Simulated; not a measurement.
What does this script print? It uses an electronic-structure code through its Python package.

Script `robust.py`:
```python
# -*- coding: utf-8 -*-
"""Stop the SCF of SbPb from a callback once the residual is small."""

import logging
import sys

import dft as az

logging.basicConfig(stream=sys.stdout, format="%(levelname)s:%(name)s:%(message)s")
log = logging.getLogger("sbpb")
log.setLevel(logging.INFO)

structure = (
    az.Lattice.from_parameters(4.151642, 5.360658, 5.453475, alpha=90, beta=90, gamma=90)
    .space_group(65, hermann_mauguin="Cmmm")
    .atom("Sb", [0.5, 0.0, 0.5])
    .atom("Pb", [0.0, 0.0, 0.0])
    .primitive()
)

job = (
    structure.calculation()
    .functional("pbe")
    .pseudopotentials("paw")  # how the cores are treated
    .kpoints(7, 7, 4)  # symmetry reduces this mesh to its irreducible points
    .occupations("Marzari-Vanderbilt", width=0.15)
)

token = az.CancelToken()


def watch(event):
    if event["event"] == "scf_iter":
        row = event["data"]
        log.info(f"iteration {row['iter']:2d}  Harris-Foulkes {row['harris_foulkes_ev']:.5f} eV  residual {row['dr2_ev']:.2e} eV")
        if row["dr2_ev"] < 1e-3:
            token.cancel()


try:
    job.session().plan().execute(on_event=watch, cancel=token)
    log.info("finished before the stop was seen")
except az.CancelledError:
    log.info("stopped by the token")
```

```console
$ python robust.py
DeckWarning: basis.ecutwfc = 420 eV, auto-derived from the records' recommended cutoffs: set by Sb (normal level)
INFO:sbpb:iteration  1  Harris-Foulkes -18390.63017 eV  residual 4.91e-03 eV
INFO:sbpb:iteration  2  Harris-Foulkes -18390.62757 eV  residual 1.66e-03 eV
INFO:sbpb:iteration  3  Harris-Foulkes -18390.62727 eV  residual 7.58e-05 eV
INFO:sbpb:stopped by the token
```
(Warnings from the package without file and line.)

Notes:
- Total energies depend on the potentials; only differences at equal settings carry meaning. 
- Spin-orbit coupling, which matters for elements this heavy, is left out.
- This cell is a computed structure, which may not be the phase found in nature.
- Wall time of the script: 1.3 s on 1 thread of Intel(R) Xeon(R) 6975P-C (Granite Rapids) (shared host), peak memory 0.4 GiB.

(A comment or docstring line of the script was reworded after the run, the code is as it ran; lines on the test bed's own set-up are left out of the output.)
